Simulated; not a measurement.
# AlRh: from a guess to a relaxed structure

Aim: relax a trial structure of AlRh and see where it ends.

Method: DFT PBE, scalar-relativistic, plane waves, PAW.

### Step 1. The structure to begin with

The structure is cubic, space group Pm-3m (No. 221). Conventional cell: a = 2.977 Å, b = 2.977 Å, c = 2.977 Å, α = 90.00°, β = 90.00°, γ = 90.00°. Al (site symmetry m-3m) has 8 Rh at 2.58 Å as nearest neighbours. Around Rh (site symmetry m-3m) lie 8 Al at 2.58 Å.

Coordinates:

```
CELL_PARAMETERS angstrom
2.97732 0.00000 0.00000
0.00000 2.97732 0.00000
0.00000 0.00000 2.97732
ATOMIC_POSITIONS crystal
Al 0.00000 0.00000 0.00000
Rh 0.50000 0.50000 0.50000
```

The start is a polymorph listed in a database, not an invented cell.

### Step 2. Probe: one point on a coarse mesh

Input file input.yaml:

```yaml
crystal:
  lattice:
    - [2.97732258, 0.0, 0.0]
    - [0.0, 2.97732258, 0.0]
    - [0.0, 0.0, 2.97732258]
  atoms:
    - { symbol: Al, position: [0.0, 0.0, 0.0] }
    - { symbol: Rh, position: [0.5, 0.5, 0.5] }
basis:
  ecutwfc: 420
kpoints:
  mp_grid: { grid: [6, 6, 6] }
hamiltonian:
  xc: pbe
scf:
  occupations: { method: gaussian, width: 0.1 }
  lower_state_search: "off"
output:
  forces: true
  stress: true
  eigenvalues: true
```

The run is started by

```bash
$ dft run input.yaml --threads 1 --pin off --max-ram 2560MiB --backend cpu --events-out ev --progress --plain --runs-dir out
```

The log of the run (excerpt; [...] marks lines left out):

```text
Warning: RAYON_NUM_THREADS=1 ignored (pool sized by the plan → 1); use --threads N
[...]
Pseudopotentials: kind: paw
Pseudopotential: Al, paw, valence charge 3, recommended cutoff 420 eV (normal), Al.paw
Pseudopotential: Rh, paw, valence charge 17, recommended cutoff 420 eV (normal), Rh.paw
Functional definition: PBE
[...]
Crystal: 2 atoms, lattice volume = 26.392 Å³
Basis set: ecut = 420 eV, 485 PW (Γ), exchange–correlation on 40×40×40 points (8 copies of the dense FFT grid, shifted against one another)
Bands: 14, of which v1, the nominal top of the filled ones, is band 10 counted from 1 (9 counted from 0)
Symmetry: 48 space group operations
Space group: Pm-3m (ITA 221), of the structure as read, at distance tolerance 3.0e-5 Å
k-points: 20 of 216
[...]
SCF iter   1: F=—  HF=-6942.532375 eV  |F-HF|=—  |Δ(HF+E_count)|=         —  Δρ=1.68e-3  dr2=1.74e-4  ethr=1.77e-3  ⟨swp⟩=4.8  Hψ=1375  notcnv=0
[...]
SCF iter   6: F=-6942.533071 eV  HF=-6942.533071 eV  |F-HF|=1.63e-10  |Δ(HF+E_count)|=  7.02e-10  Δρ=9.90e-7  dr2=2.03e-10  ethr=1.79e-11  ⟨swp⟩=2.2  Hψ=824  notcnv=0
[...]
SCF converged after 6 iterations
Free energy (F): -6942.533071 eV
[...]
E sigma→0 (E₀):  -6942.532039 eV
Entropy (-TS):   -0.002064 eV (-1.032 meV/atom)
Fermi energy:    17.170361 eV
[...]
--- Forces (eV/Å), atoms counted from 1 ---
  atom   1  Al    -0.00000000    -0.00000000    -0.00000000
  atom   2  Rh     0.00000000     0.00000000     0.00000000
[...]
--- Stress (GPa, compression-positive) ---
        5.126831      -0.000000       0.000000
        0.000000       5.126831       0.000000
        0.000000       0.000000       5.126831
  P = ⅓ Tr σ = 5.1268 GPa (51.268 kbar)
--- Band table (eV; the first three rows and the last of 20) ---
  k-point 0: bands = ["-61.7210", "-29.5912", "-29.5912", "-29.5912", "6.2737", "12.1528", "12.1528", "15.4089", "15.4089", "15.4089", "22.1749", "22.1749", "22.1749", "26.6420"]
[...]
```

Wall time 0.75 s (1 thread of Intel Xeon Platinum 8259CL at 2.50GHz (Skylake/Cascade Lake), shared host); peak memory 0.33 GiB.

From the probe: pressure 5.1 GPa, largest force 0.00 eV/Å, gap on this mesh none (metal). A guess like this is first relaxed loosely on the coarse mesh.

### Step 3. Coarse relaxation

Changes to input.yaml since step 2:

```diff
@@ -21 +21,6 @@
   eigenvalues: true
+relax:
+  adjacent_minimum: "off"
+  f_tol: 0.04
+  max_steps: 70
+  cell: { stress_tol: 0.4 }
```

The run is started by

```bash
$ dft run input.yaml --threads 1 --pin off --max-ram 2560MiB --backend cpu --events-out ev --progress --plain --runs-dir out
```

The log of the run:

```text
Warning: RAYON_NUM_THREADS=1 ignored (pool sized by the plan → 1); use --threads N
Engine: dft, x86_64-unknown-linux-gnu
[... 4 set-up lines as earlier in the session ...]
  parameter kappa = 0.804
  parameter beta = 0.06672455060314922
  exchange = pbe_x(kappa = kappa, mu = beta*pi^2/3)
  correlation = pbe_c(beta = beta)
Crystal: 2 atoms, lattice volume = 26.392 Å³
Basis set: ecut = 420 eV, 485 PW (Γ), exchange–correlation on 40×40×40 points (8 copies of the dense FFT grid, shifted against one another)
Bands: 14, of which v1, the nominal top of the filled ones, is band 10 counted from 1 (9 counted from 0)
[... 2 set-up lines as earlier in the session ...]
k-points: 20 of 216
Non-local potential: Al, projectors of the file, l = 0: 2, l = 1: 2, l = 2: 1
Non-local potential: Rh, projectors of the file, l = 0: 3, l = 1: 2, l = 2: 2, l = 3: 1
PAW form: soft (Blöchl's): semilocal exchange-correlation on the pseudo side does not see the compensation charge
PAW one-centre angular grid: Al, 110 points (default); XC on 64 Gauss nodes
PAW one-centre angular grid: Rh, 590 points (default); XC on 64 Gauss nodes
Initial density: superposition of atomic densities (neutral atoms: chi_scale 0, normalization atom), corrected by the library's trained network
Initial wavefunctions: pseudopotential atomic-orbital guess
Functional: x = pbe(κ = 0.804, μ = 0.2195149727645171), c = pbe(β = 0.06672455060314922)
SCF iter   1: F=—  HF=-6942.532375 eV  |F-HF|=—  |Δ(HF+E_count)|=         —  Δρ=1.68e-3  dr2=1.74e-4  ethr=1.77e-3  ⟨swp⟩=4.8  Hψ=1375  notcnv=0
preconditioner: auto → none  [insulator: Δε(μ)=0.276 eV  Ē_g=9.357 eV  σ=0.100 eV  W_gap=0.83  n_scr=6 (ndim 8)  ℏωp=25.0 eV  f_vac=0.000  D(μ)=0.41/eV (n_scr^D=0)  ε∞_Penn≈8.2]
SCF iter   2: F=—  HF=-6942.533084 eV  |F-HF|=—  |Δ(HF+E_count)|=   7.09e-4  Δρ=8.30e-4  dr2=3.59e-5  ethr=8.72e-7  ⟨swp⟩=2.4  Hψ=640  notcnv=0
SCF iter   3: F=—  HF=-6942.533070 eV  |F-HF|=—  |Δ(HF+E_count)|=   1.43e-5  Δρ=8.61e-5  dr2=4.43e-7  ethr=1.80e-7  ⟨swp⟩=2.0  Hψ=389  notcnv=0
iter 4 did not close the SCF: its close was put off for the readings that it lacked (scf_convergence_deferred on its scf_iter line)
SCF iter   4: F=-6942.533071 eV  HF=-6942.533071 eV  |F-HF|=9.18e-9  |Δ(HF+E_count)|=   7.28e-7  Δρ=1.49e-5  dr2=2.42e-8  ethr=2.21e-9  ⟨swp⟩=2.0  Hψ=404  notcnv=0
iter 5 did not close the SCF: its close was put off for the readings that it lacked (scf_convergence_deferred on its scf_iter line)
SCF iter   5: F=-6942.533071 eV  HF=-6942.533071 eV  |F-HF|=3.07e-9  |Δ(HF+E_count)|=   1.40e-9  Δρ=3.69e-6  dr2=3.64e-9  ethr=1.21e-10  ⟨swp⟩=2.1  Hψ=396  notcnv=0
SCF iter   6: F=-6942.533071 eV  HF=-6942.533071 eV  |F-HF|=1.66e-10  |Δ(HF+E_count)|=  7.13e-10  Δρ=9.94e-7  dr2=2.06e-10  ethr=1.82e-11  ⟨swp⟩=2.2  Hψ=837  notcnv=0
SCF 1 converged in 6 iterations: F = -6942.533071 eV  dr2 = 2.06e-10
relax step   1: F+E_penalty+E_count = -6942.53307060 eV  Δ(F+E_penalty+E_count) = +0.000e0 eV  max|allowed force component| = 1.267e-28 eV/Å  Δτ_max = 0.0000 Å  P = +5.127 GPa  Ω = 26.392 Å³  (6 SCF iters, dr2 threshold 1.00e-7 eV, accepted)
Crystal: 2 atoms, lattice volume = 27.152 Å³
Basis set: ecut = 420 eV, 515 PW (Γ), exchange–correlation on 40×40×40 points (8 copies of the dense FFT grid, shifted against one another)
Initial density: handed on by an earlier stage of this run
Initial wavefunctions: those handed on with the density
iter 1 solved again at ethr=2.42e-5 eV; its pass at ethr=3.10e-3 eV (dr2=4.84e-3 eV) is discarded
SCF iter   1: F=—  HF=-6942.544189 eV  |F-HF|=—  |Δ(HF+E_count)|=         —  Δρ=3.91e-3  dr2=5.57e-3  ethr=2.42e-5  ⟨swp⟩=1.0  Hψ=1733  notcnv=0
preconditioner: auto → none  [insulator: Δε(μ)=0.260 eV  Ē_g=9.137 eV  σ=0.100 eV  W_gap=0.82  n_scr=6 (ndim 8)  ℏωp=24.7 eV  f_vac=0.000  D(μ)=0.43/eV (n_scr^D=0)  ε∞_Penn≈8.3]
SCF iter   2: F=—  HF=-6942.543029 eV  |F-HF|=—  |Δ(HF+E_count)|=   1.16e-3  Δρ=1.14e-3  dr2=3.94e-4  ethr=2.42e-5  ⟨swp⟩=2.1  Hψ=351  notcnv=0
SCF iter   3: F=—  HF=-6942.542911 eV  |F-HF|=—  |Δ(HF+E_count)|=   1.18e-4  Δρ=2.68e-4  dr2=2.04e-5  ethr=1.97e-6  ⟨swp⟩=1.6  Hψ=317  notcnv=0
SCF iter   4: F=—  HF=-6942.542757 eV  |F-HF|=—  |Δ(HF+E_count)|=   1.54e-4  Δρ=3.32e-5  dr2=6.56e-8  ethr=1.00e-9  ⟨swp⟩=4.2  Hψ=1451  notcnv=0
iter 5 did not close the SCF: its close was put off for the readings that it lacked (scf_convergence_deferred on its scf_iter line)
SCF iter   5: F=-6942.542757 eV  HF=-6942.542757 eV  |F-HF|=3.82e-11  |Δ(HF+E_count)|=   6.33e-8  Δρ=2.78e-6  dr2=4.18e-10  ethr=3.28e-10  ⟨swp⟩=2.3  Hψ=393  notcnv=0
SCF iter   6: F=-6942.542757 eV  HF=-6942.542757 eV  |F-HF|=4.55e-12  |Δ(HF+E_count)|=  2.82e-11  Δρ=6.61e-7  dr2=2.40e-11  ethr=2.09e-12  ⟨swp⟩=1.6  Hψ=658  notcnv=0
SCF 2 converged in 6 iterations: F = -6942.542757 eV  dr2 = 2.40e-11
relax step   2: F+E_penalty+E_count = -6942.54275744 eV  Δ(F+E_penalty+E_count) = -9.687e-3 eV  max|allowed force component| = 1.780e-29 eV/Å  Δτ_max = 0.0000 Å  P = -0.708 GPa  Ω = 27.152 Å³  energy of the carried Pulay correction = -4.324e-4 eV  (6 SCF iters, dr2 threshold 2.00e-7 eV, accepted)
Crystal: 2 atoms, lattice volume = 27.057 Å³
iter 1 solved again at ethr=4.36e-7 eV; its pass at ethr=3.10e-3 eV (dr2=8.73e-5 eV) is discarded
SCF iter   1: F=—  HF=-6942.543192 eV  |F-HF|=—  |Δ(HF+E_count)|=         —  Δρ=4.85e-4  dr2=8.55e-5  ethr=4.36e-7  ⟨swp⟩=2.8  Hψ=1666  notcnv=0
preconditioner: auto → none  [insulator: Δε(μ)=0.262 eV  Ē_g=9.145 eV  σ=0.100 eV  W_gap=0.83  n_scr=6 (ndim 8)  ℏωp=24.7 eV  f_vac=0.000  D(μ)=0.43/eV (n_scr^D=0)  ε∞_Penn≈8.3]
SCF iter   2: F=—  HF=-6942.543030 eV  |F-HF|=—  |Δ(HF+E_count)|=   1.61e-4  Δρ=1.37e-4  dr2=5.45e-6  ethr=4.27e-7  ⟨swp⟩=2.0  Hψ=363  notcnv=0
SCF iter   3: F=—  HF=-6942.543029 eV  |F-HF|=—  |Δ(HF+E_count)|=   1.64e-6  Δρ=3.42e-5  dr2=3.35e-7  ethr=2.73e-8  ⟨swp⟩=1.4  Hψ=304  notcnv=0
iter 4 did not close the SCF: its close was put off for the readings that it lacked (scf_convergence_deferred on its scf_iter line)
SCF iter   4: F=-6942.543029 eV  HF=-6942.543029 eV  |F-HF|=8.51e-10  |Δ(HF+E_count)|=   7.79e-8  Δρ=3.77e-6  dr2=8.54e-10  ethr=1.68e-9  ⟨swp⟩=2.3  Hψ=379  notcnv=0
iter 5 did not close the SCF: its close was put off for the readings that it lacked (scf_convergence_deferred on its scf_iter line)
SCF iter   5: F=-6942.543029 eV  HF=-6942.543029 eV  |F-HF|=3.00e-11  |Δ(HF+E_count)|=   1.11e-9  Δρ=3.61e-7  dr2=3.49e-11  ethr=4.27e-12  ⟨swp⟩=2.5  Hψ=452  notcnv=0
SCF iter   6: F=-6942.543029 eV  HF=-6942.543029 eV  |F-HF|=1.82e-12  |Δ(HF+E_count)|=  9.09e-12  Δρ=4.47e-8  dr2=4.62e-13  ethr=1.00e-12  ⟨swp⟩=1.0  Hψ=640  notcnv=0
SCF 3 converged in 6 iterations: F = -6942.543029 eV  dr2 = 4.62e-13
relax step   3: F+E_penalty+E_count = -6942.54302867 eV  Δ(F+E_penalty+E_count) = -2.712e-4 eV  max|allowed force component| = 3.340e-29 eV/Å  Δτ_max = 0.0000 Å  P = -0.030 GPa  Ω = 27.057 Å³  energy of the carried Pulay correction = -3.793e-4 eV  (6 SCF iters, dr2 threshold 2.00e-7 eV, accepted)
Basis set: ecut = 420 eV, 515 PW (Γ), exchange–correlation on 48×48×48 points (8 copies of the dense FFT grid, shifted against one another)
Initial wavefunctions: pseudopotential atomic-orbital guess (no wavefunctions were taken with the density)
iter 1 solved again at ethr=1.00e-8 eV; its pass at ethr=3.10e-3 eV (dr2=2.00e-6 eV) is discarded
SCF iter   1: F=—  HF=-6942.543385 eV  |F-HF|=—  |Δ(HF+E_count)|=         —  Δρ=1.44e-4  dr2=2.12e-7  ethr=1.00e-8  ⟨swp⟩=3.3  Hψ=2230  notcnv=0
preconditioner: auto → none  [insulator: Δε(μ)=0.262 eV  Ē_g=9.147 eV  σ=0.100 eV  W_gap=0.83  n_scr=6 (ndim 8)  ℏωp=24.7 eV  f_vac=0.000  D(μ)=0.43/eV (n_scr^D=0)  ε∞_Penn≈8.3]
SCF iter   2: F=—  HF=-6942.543376 eV  |F-HF|=—  |Δ(HF+E_count)|=   9.07e-6  Δρ=7.13e-5  dr2=4.30e-8  ethr=1.06e-9  ⟨swp⟩=2.8  Hψ=474  notcnv=0
SCF iter   3: F=—  HF=-6942.543378 eV  |F-HF|=—  |Δ(HF+E_count)|=   2.39e-6  Δρ=1.09e-5  dr2=1.86e-9  ethr=2.15e-10  ⟨swp⟩=2.0  Hψ=466  notcnv=0
iter 4 did not close the SCF: its close was put off for the readings that it lacked (scf_convergence_deferred on its scf_iter line)
SCF iter   4: F=-6942.543378 eV  HF=-6942.543378 eV  |F-HF|=3.10e-10  |Δ(HF+E_count)|=   5.68e-8  Δρ=9.28e-7  dr2=3.03e-11  ethr=9.31e-12  ⟨swp⟩=2.9  Hψ=492  notcnv=0
iter 5 did not close the SCF: its close was put off for the readings that it lacked (scf_convergence_deferred on its scf_iter line)
SCF iter   5: F=-6942.543378 eV  HF=-6942.543378 eV  |F-HF|=1.82e-12  |Δ(HF+E_count)|=  3.13e-10  Δρ=3.10e-8  dr2=1.62e-13  ethr=1.00e-12  ⟨swp⟩=1.0  Hψ=280  notcnv=0
SCF iter   6: F=-6942.543378 eV  HF=-6942.543378 eV  |F-HF|=0.00e0  |Δ(HF+E_count)|=    0.00e0  Δρ=9.93e-9  dr2=2.99e-14  ethr=1.00e-12  ⟨swp⟩=1.0  Hψ=640  notcnv=0
SCF 4 converged in 6 iterations: F = -6942.543378 eV  dr2 = 2.99e-14
relax step   4: F+E_penalty+E_count = -6942.54337805 eV  Δ(F+E_penalty+E_count) = -3.494e-4 eV  max|allowed force component| = 2.965e-29 eV/Å  Δτ_max = 0.0000 Å  P = -0.027 GPa  Ω = 27.057 Å³  stress off target by 2.75e-2 GPa  SCF on the basis re-selected at this cell (its energy is not comparable with the rows above)  (6 SCF iters)
basis re-selected at this cell: Δ(F+E_penalty+E_count) = -3.494e-4 eV, ΔP = +0.003 GPa vs the last step (what re-selecting the basis moved, of the pressure what is left beyond the Pulay correction that the steps carried, after the strain that the cell walked since its last selection, with what the two solves' SCF thresholds leave and, on support functions, any second-order correction that the steps lacked; it is no measure of the basis error at this ecutwfc). The dense FFT grid was sized anew with the basis: this SCF ran on 24×24×24 points, the steps before it on 20×20×20, so part of this shift can come from that change (see relax.cell in the input reference). This SCF's stress stands 2.75e-2 GPa from its target on what of the cell is left free (relax.cell.stress_tol is 4.00e-1 GPa) and its largest allowed force component is 2.96e-29 eV/Å (relax.f_tol is 4.00e-2 eV/Å): within both
SCF converged after 6 iterations
Free energy (F): -6942.543378 eV
Harris-Foulkes:  -6942.543378 eV  (|F-HF|=0.00e0)
Internal energy: -6942.541251 eV  (E = F + TS)
E sigma→0 (E₀):  -6942.542315 eV
Entropy (-TS):   -0.002127 eV (-1.063 meV/atom)
Fermi energy:    16.636804 eV
--- Per-component energies (eV) ---
  E_band       = -153.100234
  E_kinetic    = 602.005238
  E_local      = -2199.706252  (includes V_loc(G=0)·N_el)
  E_nonlocal   = 364.857847
  E_hartree    = 833.230497
  E_xc         = -263.819576
  E_vxc        = -310.440688  (∫ρ·V_xc dr)
  E_paw        = -4055.192848  (= ΣΔE_a)
  E_vpaw       = -276.278266  (= ΣTr[D̂ρ^β])
  E_aug_tail   = 0.000901  (compensation charges beyond the density's cutoff)
  E_ewald      = -2223.917058
  E_smearing   = -0.002127  (= −TS)
  E_closure    = -0.000000  (closes the sum)
  Σ components = -6942.543378   (vs F -6942.543378, Δ=0.00e0)
--- Forces (eV/Å), atoms counted from 1 ---
  atom   1  Al    -0.00000000     0.00000000     0.00000000
  atom   2  Rh    -0.00000000     0.00000000    -0.00000000
  max |Σ_I F_I| component: 5.85e-29 eV/Å
--- Stress (GPa, compression-positive) ---
       -0.027471       0.000000      -0.000000
        0.000000      -0.027471      -0.000000
       -0.000000      -0.000000      -0.027471
  P = ⅓ Tr σ = -0.0275 GPa (-0.275 kbar)
--- Band table (eV; the first three rows and the last of 20) ---
  k-point 0: bands = ["-62.1757", "-30.0467", "-30.0467", "-30.0467", "5.9436", "11.8087", "11.8087", "14.9384", "14.9384", "14.9384", "21.5738", "21.5738", "21.5738", "26.0197"]
  k-point 1: bands = ["-62.1734", "-30.0807", "-30.0440", "-30.0440", "6.4524", "11.9334", "11.9616", "14.4961", "14.4961", "14.9874", "19.4617", "22.4422", "22.4422", "25.2550"]
  k-point 2: bands = ["-62.1689", "-30.1480", "-30.0384", "-30.0384", "7.8719", "11.5920", "12.2954", "13.7845", "13.7845", "15.0876", "17.3208", "23.8890", "24.4393", "24.4393"]
  k-point 19: bands = ["-62.1487", "-30.1520", "-30.1520", "-30.1520", "10.8791", "10.8791", "10.8791", "16.1466", "16.1466", "18.2369", "19.4507", "19.4507", "19.4507", "23.1382"]
--- Relaxed structure (3 steps of the walk, 3 accepted, 1 SCFs on fresh bases) ---
  F+E_penalty+E_count = -6942.54337805 eV   max|allowed force component| = 2.965e-29 eV/Å   (the final SCF, on the basis selected at the relaxed cell)
  cell:  # Å, volume = 27.0575 Å³
    - [3.002127641393008, 2.2469182684517753e-34, 9.62964972193618e-35]
    - [1.2839532962581574e-34, 3.002127641393008, 0.0]
    - [6.419766481290786e-35, 0.0, 3.002127641393008]
  atoms:
    - { symbol: Al, position: [5.3905533484434575e-36, -2.6952766742535958e-36, -2.6952766742523703e-36] }
    - { symbol: Rh, position: [0.5000000000000001, 0.5000000000000001, 0.5000000000000001] }
```

It took 3 s on 1 thread of Intel Xeon Platinum 8259CL at 2.50GHz (Skylake/Cascade Lake), shared host; peak memory 0.35 GiB.

The steps of the relaxation:

```
step  E - E(step 1) (eV/cell)  largest force component (eV/Å)  pressure (GPa)  volume (Å³)
   1                   0.0000                          0.0000            5.13        26.39
   2                  -0.0097                          0.0000           -0.71        27.15
   3                  -0.0100                          0.0000           -0.03        27.06
   4                  -0.0103                          0.0000           -0.03        27.06
```

Step 1 is the start. Step 4 repeats the geometry before it on a plane-wave basis chosen anew for that cell, so its energy need not be comparable with the rows above.

|  | before | after | change |
| --- | --- | --- | --- |
| a (Å) | 2.977 | 3.002 | +0.8 % |
| b (Å) | 2.977 | 3.002 | +0.8 % |
| c (Å) | 2.977 | 3.002 | +0.8 % |
| volume (Å³/atom) | 13.20 | 13.53 | +2.5 % |
| shortest distance (Å) | 2.578 | 2.600 | +0.8 % |
| space group (0.01 Å) | Pm-3m | Pm-3m | same |

The run keeps the 48 symmetry operations of the start, so it could not have lowered the symmetry.

(Continued in part 2 of 2.)
